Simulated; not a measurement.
**LiY3: single points about a listed cell**

Aim: see how energy, forces, stress and gap of LiY3 answer to random distortions, further strains and shifts. Nothing is relaxed unless a step says so.

Method: DFT PBE, scalar-relativistic, plane waves, PAW.

## 1. The system as given

The structure is cubic, space group Fm-3m (No. 225). The conventional cell has a = 7.800 Å, b = 7.800 Å, c = 7.800 Å, α = 90.00°, β = 90.00°, γ = 90.00°. Around Li (site symmetry m-3m) lie 8 Y at 3.38 Å. Around Y (site symmetry -43m) lie 4 Li at 3.38 Å and 4 Y at 3.38 Å. Around Y (site symmetry m-3m) lie 8 Y at 3.38 Å.

Structure file:

```cif
data_structure
_symmetry_space_group_name_H-M 'P 1'
_symmetry_Int_Tables_number 1
_cell_length_a 5.5152
_cell_length_b 5.5152
_cell_length_c 5.5152
_cell_angle_alpha 60.000
_cell_angle_beta 60.000
_cell_angle_gamma 60.000
_cell_volume 118.62
loop_
_atom_site_label
_atom_site_type_symbol
_atom_site_fract_x
_atom_site_fract_y
_atom_site_fract_z
_atom_site_occupancy
Li1 Li 0.00000 0.00000 0.00000 1
Y1 Y 0.25000 0.25000 0.25000 1
Y2 Y 0.75000 0.75000 0.75000 1
Y3 Y 0.50000 0.50000 0.50000 1
```

The structure comes from the Materials Project (structure only).

## 2. A change within a subgroup

What differs from the listed cell: strain xx, yy, zz, yz, xz, xy = -1.4, +0.8, +0.8, +2.8, -4.0, +4.0 %; atoms moved by 0.10 Å root mean square, at most 0.14 Å.

Contents of input.yaml:

```yaml
crystal:
  lattice:
    - [0.0, 4.0405586602, 4.0405586602]
    - [3.6885190201, 0.2654239271, 3.775134733]
    - [4.0005071801, 4.087122893, -0.0465642329]
  atoms:
    - { symbol: Li, position: [-0.0250987175, 0.0, 0.0] }
    - { symbol: "Y", position: [0.2481098183, 0.2661316634, 0.2538495007] }
    - { symbol: "Y", position: [0.7680909824, 0.7338683366, 0.7461504993] }
    - { symbol: "Y", position: [0.5088979168, 0.5, 0.5] }
basis:
  ecutwfc: 420
kpoints:
  mp_grid: { grid: [10, 10, 10] }
hamiltonian:
  xc: pbe
scf:
  occupations: { method: gaussian, width: 0.1 }
output:
  forces: true
  stress: true
  eigenvalues: true
```

Started as:

```console
dft run input.yaml --threads 1 --pin off --max-ram 1331MiB --backend cpu --events-out ev --progress --plain --runs-dir out
```

The program printed:

```text
Warning: RAYON_NUM_THREADS=1 ignored (pool sized by the plan → 1); use --threads N
Engine: dft, x86_64-unknown-linux-gnu
Pseudopotentials: kind: paw
Pseudopotential: Li, paw, valence charge 3, recommended cutoff 420 eV (normal), Li.paw
Pseudopotential: Y, paw, valence charge 11, recommended cutoff 420 eV (normal), Y.paw
Functional definition: PBE
  parameter kappa = 0.804
  parameter beta = 0.06672455060314922
  exchange = pbe_x(kappa = kappa, mu = beta*pi^2/3)
  correlation = pbe_c(beta = beta)
Crystal: 4 atoms, lattice volume = 118.339 Å³
Basis set: ecut = 420 eV, 2299 PW (Γ), exchange–correlation on 80×72×80 points (8 copies of the dense FFT grid, shifted against one another)
Bands: 22, of which v1, the nominal top of the filled ones, is band 18 counted from 1 (17 counted from 0)
Symmetry: 2 space group operations
Space group: C2 (ITA 5), of the structure as read, at distance tolerance 4.9e-5 Å
k-points: 282 of 1000 (time reversal used)
Non-local potential: Li, projectors of the file, l = 0: 3, l = 1: 2, l = 2: 1
Non-local potential: Y, projectors of the file, l = 0: 3, l = 1: 2, l = 2: 2, l = 3: 1
PAW form: soft (Blöchl's): semilocal exchange-correlation on the pseudo side does not see the compensation charge
PAW one-centre angular grid: Li, 110 points (default); XC on 64 Gauss nodes
PAW one-centre angular grid: Y, 590 points (default); XC on 64 Gauss nodes
Initial density: superposition of atomic densities (neutral atoms: chi_scale 0, normalization atom), corrected by the library's trained network
Initial wavefunctions: pseudopotential atomic-orbital guess
Functional: x = pbe(κ = 0.804, μ = 0.2195149727645171), c = pbe(β = 0.06672455060314922)
SCF iter   1: F=—  HF=-11749.709033 eV  |F-HF|=—  |Δ(HF+E_count)|=         —  Δρ=2.85e-3  dr2=1.40e-2  ethr=1.77e-3  ⟨swp⟩=4.5  Hψ=26156  notcnv=0
preconditioner: auto → Kerker (q_TF=auto, 2.237 Å⁻¹)  [metal: Δε(μ)=0.007 eV  Ē_g=1.839 eV  σ=0.100 eV  W_gap=0.04  n_scr=20 (ndim 8)  ℏωp=10.8 eV  f_vac=0.000  D(μ)=4.77/eV (n_scr^D=46)]
SCF iter   2: F=—  HF=-11749.706981 eV  |F-HF|=—  |Δ(HF+E_count)|=   2.05e-3  Δρ=1.67e-3  dr2=4.48e-3  ethr=3.89e-5  ⟨swp⟩=1.5  Hψ=10249  notcnv=0
SCF iter   3: F=—  HF=-11749.706785 eV  |F-HF|=—  |Δ(HF+E_count)|=   1.96e-4  Δρ=2.58e-4  dr2=1.53e-4  ethr=1.25e-5  ⟨swp⟩=2.0  Hψ=7633  notcnv=0
SCF iter   4: F=—  HF=-11749.706763 eV  |F-HF|=—  |Δ(HF+E_count)|=   2.13e-5  Δρ=6.72e-5  dr2=7.51e-6  ethr=4.25e-7  ⟨swp⟩=2.0  Hψ=7656  notcnv=0
SCF iter   5: F=—  HF=-11749.706764 eV  |F-HF|=—  |Δ(HF+E_count)|=   6.15e-7  Δρ=1.88e-5  dr2=6.24e-7  ethr=2.08e-8  ⟨swp⟩=2.0  Hψ=7566  notcnv=0
SCF iter   6: F=-11749.706764 eV  HF=-11749.706764 eV  |F-HF|=3.61e-9  |Δ(HF+E_count)|=   2.81e-8  Δρ=4.91e-6  dr2=4.06e-8  ethr=2.78e-10  ⟨swp⟩=5.0  Hψ=24839  notcnv=0
SCF 1 converged in 6 iterations: F = -11749.706764 eV  dr2 = 4.06e-8
SCF converged after 6 iterations
Free energy (F): -11749.706764 eV
Harris-Foulkes:  -11749.706764 eV  (|F-HF|=3.61e-9)
Internal energy: -11749.682157 eV  (E = F + TS)
E sigma→0 (E₀):  -11749.694460 eV
Entropy (-TS):   -0.024607 eV (-6.152 meV/atom)
Fermi energy:    7.975192 eV
--- Per-component energies (eV) ---
  E_band       = -485.902028
  E_kinetic    = 934.700705
  E_local      = -2117.607336  (includes V_loc(G=0)·N_el)
  E_nonlocal   = 118.074119
  E_hartree    = 679.925338
  E_xc         = -528.567779
  E_vxc        = -608.181078  (∫ρ·V_xc dr)
  E_paw        = -8497.264111  (= ΣΔE_a)
  E_vpaw       = -172.737422  (= ΣTr[D̂ρ^β])
  E_aug_tail   = 0.000022  (compensation charges beyond the density's cutoff)
  E_ewald      = -2338.943116
  E_smearing   = -0.024607  (= −TS)
  E_closure    = 0.000000  (closes the sum)
  Σ components = -11749.706764   (vs F -11749.706764, Δ=0.00e0)
--- Forces (eV/Å), atoms counted from 1 ---
  atom   1  Li     0.00000000     0.13549795     0.13549795
  atom   2  Y     -0.17320949    -0.11201033    -0.03653225
  atom   3  Y      0.17320949    -0.03653225    -0.11201033
  atom   4  Y      0.00000000     0.01305970     0.01305970
  max |Σ_I F_I| component: 1.51e-5 eV/Å
--- Stress (GPa, compression-positive) ---
        0.549887      -2.650132       2.650132
       -2.650132       0.252899      -1.769054
        2.650132      -1.769054       0.252899
  P = ⅓ Tr σ = 0.3519 GPa (3.519 kbar)
--- Band table (eV; the first three rows and the last of 282) ---
  k-point 0: bands = ["-37.7024", "-34.9637", "-34.9192", "-34.7433", "-15.1635", "-15.0153", "-15.0009", "-14.9662", "-14.9642", "-14.9265", "-14.6845", "-14.6429", "-14.6173", "3.4949", "7.0291", "7.1381", "7.4193", "7.4727", "7.8754", "8.4199", "8.4694", "8.5598"]
  k-point 1: bands = ["-37.7024", "-34.9623", "-34.9197", "-34.7442", "-15.1673", "-15.0144", "-15.0106", "-14.9866", "-14.9527", "-14.8996", "-14.6923", "-14.6424", "-14.6162", "3.5824", "7.0007", "7.1732", "7.3660", "7.5739", "7.9089", "8.3570", "8.4461", "8.5438"]
  k-point 2: bands = ["-37.7024", "-34.9583", "-34.9214", "-34.7466", "-15.1768", "-15.0325", "-15.0103", "-14.9984", "-14.9345", "-14.8677", "-14.7093", "-14.6411", "-14.6131", "3.8379", "6.9687", "7.1569", "7.3028", "7.7917", "7.9714", "8.1663", "8.4741", "8.5202"]
  k-point 281: bands = ["-37.7023", "-34.9367", "-34.9284", "-34.7616", "-15.2239", "-15.0735", "-15.0576", "-14.9634", "-14.8796", "-14.8562", "-14.6803", "-14.6474", "-14.6070", "5.5328", "6.1197", "6.8323", "7.1153", "7.6309", "8.0853", "8.4603", "8.7443", "9.1017"]
```

It took 22 s on 1 thread of an x86-64 CPU, shared host; peak memory 0.92 GiB.

## 3. Random moves and strain, cell strained

What differs from the listed cell: strain xx, yy, zz, yz, xz, xy = +4.6, +7.4, +1.5, -0.4, +0.5, -0.9 %; atoms moved by 0.15 Å root mean square, at most 0.22 Å.

Contents of input.yaml:

```yaml
crystal:
  lattice:
    - [-0.0147804391, 4.1737776045, 3.9438423306]
    - [4.1012013588, -0.0511270597, 3.9801889512]
    - [4.0455504707, 4.1544733371, 0.0045238283]
  atoms:
    - { symbol: Li, position: [-0.0006641278, -0.0055950841, -0.0141005351] }
    - { symbol: "Y", position: [0.2844231012, 0.2433497476, 0.2332314149] }
    - { symbol: "Y", position: [0.7140229937, 0.7788100677, 0.7769099956] }
    - { symbol: "Y", position: [0.502219315, 0.4834365509, 0.5039578425] }
basis:
  ecutwfc: 420
kpoints:
  mp_grid: { grid: [8, 8, 8] }
hamiltonian:
  xc: pbe
scf:
  occupations: { method: gaussian, width: 0.1 }
output:
  forces: true
  stress: true
  eigenvalues: true
```

Started as:

```console
dft run input.yaml --threads 1 --pin off --max-ram 1331MiB --backend cpu --events-out ev --progress --plain --runs-dir out
```

The program printed:

```text
Warning: RAYON_NUM_THREADS=1 ignored (pool sized by the plan → 1); use --threads N
[... 9 set-up lines as earlier in the session ...]
Crystal: 4 atoms, lattice volume = 135.386 Å³
Basis set: ecut = 420 eV, 2655 PW (Γ), exchange–correlation on 80×80×80 points (8 copies of the dense FFT grid, shifted against one another)
Bands: 22, of which v1, the nominal top of the filled ones, is band 18 counted from 1 (17 counted from 0)
Symmetry: 1 space group operations
Space group: P1 (ITA 1), of the structure as read, at distance tolerance 5.1e-5 Å
k-points: 260 of 512 (time reversal used)
[... 8 set-up lines as earlier in the session ...]
SCF iter   1: F=—  HF=-11749.600412 eV  |F-HF|=—  |Δ(HF+E_count)|=         —  Δρ=2.93e-3  dr2=1.37e-2  ethr=1.77e-3  ⟨swp⟩=4.6  Hψ=25231  notcnv=0
preconditioner: auto → Kerker (q_TF=auto, 2.188 Å⁻¹)  [metal: Δε(μ)=0.005 eV  Ē_g=1.715 eV  σ=0.100 eV  W_gap=0.03  n_scr=20 (ndim 8)  ℏωp=10.1 eV  f_vac=0.000  D(μ)=5.33/eV (n_scr^D=52)]
SCF iter   2: F=—  HF=-11749.600152 eV  |F-HF|=—  |Δ(HF+E_count)|=   2.60e-4  Δρ=1.77e-3  dr2=5.18e-3  ethr=3.79e-5  ⟨swp⟩=1.1  Hψ=8276  notcnv=0
SCF iter   3: F=—  HF=-11749.600395 eV  |F-HF|=—  |Δ(HF+E_count)|=   2.43e-4  Δρ=2.42e-4  dr2=1.43e-4  ethr=1.44e-5  ⟨swp⟩=2.0  Hψ=7033  notcnv=0
SCF iter   4: F=—  HF=-11749.600387 eV  |F-HF|=—  |Δ(HF+E_count)|=   8.08e-6  Δρ=7.20e-5  dr2=9.29e-6  ethr=3.96e-7  ⟨swp⟩=2.0  Hψ=7046  notcnv=0
SCF iter   5: F=—  HF=-11749.600386 eV  |F-HF|=—  |Δ(HF+E_count)|=   3.44e-7  Δρ=2.00e-5  dr2=7.01e-7  ethr=2.58e-8  ⟨swp⟩=2.0  Hψ=7062  notcnv=0
SCF iter   6: F=-11749.600386 eV  HF=-11749.600386 eV  |F-HF|=8.57e-9  |Δ(HF+E_count)|=   2.61e-8  Δρ=5.78e-6  dr2=7.12e-8  ethr=2.78e-10  ⟨swp⟩=5.3  Hψ=23737  notcnv=0
SCF 1 converged in 6 iterations: F = -11749.600386 eV  dr2 = 7.12e-8
SCF converged after 6 iterations
Free energy (F): -11749.600386 eV
Harris-Foulkes:  -11749.600386 eV  (|F-HF|=8.57e-9)
Internal energy: -11749.573156 eV  (E = F + TS)
E sigma→0 (E₀):  -11749.586771 eV
Entropy (-TS):   -0.027230 eV (-6.808 meV/atom)
Fermi energy:    6.708386 eV
--- Per-component energies (eV) ---
  E_band       = -537.904010
  E_kinetic    = 928.018221
  E_local      = -2274.445735  (includes V_loc(G=0)·N_el)
  E_nonlocal   = 117.203414
  E_hartree    = 733.939329
  E_xc         = -525.669394
  E_vxc        = -604.251540  (∫ρ·V_xc dr)
  E_paw        = -8496.901786  (= ΣΔE_a)
  E_vpaw       = -172.305452  (= ΣTr[D̂ρ^β])
  E_aug_tail   = 0.000022  (compensation charges beyond the density's cutoff)
  E_ewald      = -2231.717227
  E_smearing   = -0.027230  (= −TS)
  E_closure    = -0.000000  (closes the sum)
  Σ components = -11749.600386   (vs F -11749.600386, Δ=0.00e0)
--- Forces (eV/Å), atoms counted from 1 ---
  atom   1  Li     0.16040376     0.10031359     0.09533858
  atom   2  Y      0.09138186    -0.11703211    -0.39555071
  atom   3  Y     -0.61028991     0.03619540     0.01977679
  atom   4  Y      0.35853802    -0.01947189     0.28043454
  max |Σ_I F_I| component: 3.37e-5 eV/Å
--- Stress (GPa, compression-positive) ---
       -2.949433       0.454523       0.024808
        0.454523      -3.227223      -0.263200
        0.024808      -0.263200      -3.050122
  P = ⅓ Tr σ = -3.0756 GPa (-30.756 kbar)
--- Band table (eV; the first three rows and the last of 260) ---
  k-point 0: bands = ["-39.2112", "-36.5265", "-36.5010", "-36.3045", "-16.5825", "-16.5373", "-16.5121", "-16.5094", "-16.4788", "-16.4588", "-16.2987", "-16.2131", "-16.1638", "2.4315", "5.9904", "6.1227", "6.3269", "6.4056", "6.4739", "7.0273", "7.2019", "7.2837"]
  k-point 1: bands = ["-39.2112", "-36.5253", "-36.5013", "-36.3055", "-16.5950", "-16.5378", "-16.5205", "-16.5008", "-16.4683", "-16.4540", "-16.2940", "-16.2145", "-16.1703", "2.5654", "5.9902", "6.0945", "6.3112", "6.4458", "6.5470", "7.0107", "7.1001", "7.1699"]
  k-point 2: bands = ["-39.2112", "-36.5224", "-36.5020", "-36.3077", "-16.6048", "-16.5558", "-16.5266", "-16.4880", "-16.4537", "-16.4445", "-16.2820", "-16.2191", "-16.1823", "2.9530", "5.9113", "6.0434", "6.1345", "6.5800", "6.6854", "6.8240", "7.0129", "7.0952"]
  k-point 259: bands = ["-39.2112", "-36.5176", "-36.5053", "-36.3094", "-16.6190", "-16.5492", "-16.5142", "-16.4968", "-16.4690", "-16.4439", "-16.2610", "-16.2481", "-16.1580", "4.0120", "4.6627", "6.0708", "6.2217", "6.7622", "6.9547", "7.0141", "7.1719", "7.3372"]
```

Run time: 23 s. Hardware: 1 thread of an x86-64 CPU, shared host; peak memory 0.93 GiB.

## 4. A distortion that keeps the symmetry

The change: strain xx, yy, zz, yz, xz, xy = -0.8, -0.8, -0.8, +0.0, +0.0, +0.0 %.

Contents of input.yaml:

```yaml
crystal:
  lattice:
    - [0.0, 3.869628147, 3.869628147]
    - [3.869628147, 0.0, 3.869628147]
    - [3.869628147, 3.869628147, 0.0]
  atoms:
    - { symbol: Li, position: [0.0, 0.0, 0.0] }
    - { symbol: "Y", position: [0.25, 0.25, 0.25] }
    - { symbol: "Y", position: [0.75, 0.75, 0.75] }
    - { symbol: "Y", position: [0.5, 0.5, 0.5] }
basis:
  ecutwfc: 420
kpoints:
  mp_grid: { grid: [10, 10, 10] }
hamiltonian:
  xc: pbe
scf:
  occupations: { method: gaussian, width: 0.1 }
output:
  forces: true
  stress: true
  eigenvalues: true
  populations: true
```

Started as:

```console
dft run input.yaml --threads 1 --pin off --max-ram 1331MiB --backend cpu --events-out ev --progress --plain --runs-dir out
```

The program printed:

```text
Warning: RAYON_NUM_THREADS=1 ignored (pool sized by the plan → 1); use --threads N
[... 9 set-up lines as earlier in the session ...]
Crystal: 4 atoms, lattice volume = 115.888 Å³
Basis set: ecut = 420 eV, 2229 PW (Γ), exchange–correlation on 80×80×80 points (8 copies of the dense FFT grid, shifted against one another)
Bands: 22, of which v1, the nominal top of the filled ones, is band 18 counted from 1 (17 counted from 0)
Symmetry: 48 space group operations
Space group: Fm-3m (ITA 225), of the structure as read, at distance tolerance 4.9e-5 Å
k-points: 47 of 1000
[... 8 set-up lines as earlier in the session ...]
SCF iter   1: F=—  HF=-11749.932483 eV  |F-HF|=—  |Δ(HF+E_count)|=         —  Δρ=2.96e-3  dr2=1.31e-2  ethr=1.77e-3  ⟨swp⟩=4.6  Hψ=4336  notcnv=0
preconditioner: auto → Kerker (q_TF=auto, 2.245 Å⁻¹)  [metal: Δε(μ)=0.037 eV  Ē_g=1.863 eV  σ=0.100 eV  W_gap=0.20  n_scr=14 (ndim 8)  ℏωp=10.9 eV  f_vac=0.000  D(μ)=3.54/eV (n_scr^D=26)]
SCF iter   2: F=—  HF=-11749.930425 eV  |F-HF|=—  |Δ(HF+E_count)|=   2.06e-3  Δρ=1.75e-3  dr2=4.24e-3  ethr=3.63e-5  ⟨swp⟩=1.6  Hψ=1755  notcnv=0
SCF iter   3: F=—  HF=-11749.930260 eV  |F-HF|=—  |Δ(HF+E_count)|=   1.65e-4  Δρ=2.55e-4  dr2=1.52e-4  ethr=1.18e-5  ⟨swp⟩=2.0  Hψ=1274  notcnv=0
SCF iter   4: F=—  HF=-11749.930236 eV  |F-HF|=—  |Δ(HF+E_count)|=   2.43e-5  Δρ=6.57e-5  dr2=7.31e-6  ethr=4.23e-7  ⟨swp⟩=2.0  Hψ=1278  notcnv=0
SCF iter   5: F=—  HF=-11749.930236 eV  |F-HF|=—  |Δ(HF+E_count)|=   2.43e-7  Δρ=1.98e-5  dr2=7.10e-7  ethr=2.03e-8  ⟨swp⟩=2.0  Hψ=1248  notcnv=0
SCF iter   6: F=-11749.930236 eV  HF=-11749.930236 eV  |F-HF|=4.94e-9  |Δ(HF+E_count)|=   7.60e-8  Δρ=5.20e-6  dr2=4.35e-8  ethr=2.78e-10  ⟨swp⟩=5.4  Hψ=3873  notcnv=0
SCF 1 converged in 6 iterations: F = -11749.930236 eV  dr2 = 4.35e-8
SCF converged after 6 iterations
Free energy (F): -11749.930236 eV
Harris-Foulkes:  -11749.930236 eV  (|F-HF|=4.94e-9)
Internal energy: -11749.912137 eV  (E = F + TS)
E sigma→0 (E₀):  -11749.921187 eV
Entropy (-TS):   -0.018099 eV (-4.525 meV/atom)
Fermi energy:    8.201958 eV
--- Per-component energies (eV) ---
  E_band       = -476.829250
  E_kinetic    = 935.501186
  E_local      = -2088.624934  (includes V_loc(G=0)·N_el)
  E_nonlocal   = 118.164420
  E_hartree    = 669.852051
  E_xc         = -529.012083
  E_vxc        = -608.779596  (∫ρ·V_xc dr)
  E_paw        = -8497.299612  (= ΣΔE_a)
  E_vpaw       = -172.792417  (= ΣTr[D̂ρ^β])
  E_aug_tail   = 0.000023  (compensation charges beyond the density's cutoff)
  E_ewald      = -2358.493188
  E_smearing   = -0.018099  (= −TS)
  E_closure    = 0.000000  (closes the sum)
  Σ components = -11749.930236   (vs F -11749.930236, Δ=0.00e0)
--- Forces (eV/Å), atoms counted from 1 ---
  atom   1  Li    -0.00000000     0.00000000     0.00000000
  atom   2  Y      0.00000000     0.00000000     0.00000000
  atom   3  Y      0.00000000     0.00000000     0.00000000
  atom   4  Y      0.00000000    -0.00000000    -0.00000000
  max |Σ_I F_I| component: 2.31e-18 eV/Å
--- Stress (GPa, compression-positive) ---
        0.818848      -0.000000       0.000000
       -0.000000       0.818848       0.000000
       -0.000000      -0.000000       0.818848
  P = ⅓ Tr σ = 0.8188 GPa (8.188 kbar)
--- Band table (eV; the first three rows and the last of 47) ---
  k-point 0: bands = ["-37.3723", "-34.6899", "-34.6405", "-34.4786", "-14.7703", "-14.7703", "-14.7703", "-14.7130", "-14.7130", "-14.7130", "-14.3761", "-14.3761", "-14.3761", "3.6668", "7.2512", "7.2512", "7.7776", "7.7776", "7.7776", "8.7468", "8.7468", "8.7468"]
  k-point 1: bands = ["-37.3723", "-34.6878", "-34.6411", "-34.4802", "-14.7940", "-14.7834", "-14.7834", "-14.7017", "-14.7017", "-14.6810", "-14.3853", "-14.3743", "-14.3743", "3.7631", "7.2537", "7.2537", "7.7099", "7.8664", "7.8664", "8.6574", "8.7253", "8.7253"]
  k-point 2: bands = ["-37.3722", "-34.6820", "-34.6428", "-34.4844", "-14.8173", "-14.8068", "-14.8068", "-14.6831", "-14.6831", "-14.6392", "-14.4059", "-14.3694", "-14.3694", "4.0442", "7.2891", "7.2891", "7.5224", "8.0795", "8.0795", "8.3882", "8.6791", "8.6791"]
  k-point 46: bands = ["-37.3722", "-34.6539", "-34.6514", "-34.5044", "-14.9369", "-14.8519", "-14.7658", "-14.7360", "-14.5797", "-14.5751", "-14.4210", "-14.3753", "-14.3426", "6.2619", "6.5251", "6.6084", "6.7710", "8.3428", "8.4608", "8.6667", "8.7880", "9.4256"]
--- Löwdin populations: 4 sites ---
  site symbol       q [e]
     0     Li      2.6211
     1      Y     10.9553
     2      Y     10.9553
     3      Y     11.2260
  spilling = 0.006735 (of n_electrons = 36.000000)
```

It took 3.1 s on 1 thread of an x86-64 CPU, shared host; peak memory 0.53 GiB.

Site by site:

```tsv
atom	Löwdin electrons
Li1	2.62
Y2	10.96
Y3	10.96
Y4	11.23
```

The Löwdin counts miss 0.24 of the 36 electrons, which the atomic orbitals do not span, so they are no charges.

## 5. All points side by side

| step | case | energy (meV/atom) | pressure (GPa) | largest force (eV/Å) | gap on the mesh (eV) |
| --- | --- | --- | --- | --- | --- |
| 2 | a change within a subgroup | +0.0 | 0.4 | 0.21 | 0.00 |
| 3 | random moves and strain, cell strained | +26.9* | -3.1 | 0.61 | 0.00 |
| 4 | a distortion that keeps the symmetry | -56.7 | 0.8 | 0.00 | 0.00 |

Energies are counted from step 2, with the smearing taken to zero; a star marks another k mesh, which can shift energies by itself, so starred rows don't rank against the others. A gap of 0.00 means none on the mesh at this level.

The distorted cells of the listed formula and level show no gap on the mesh.
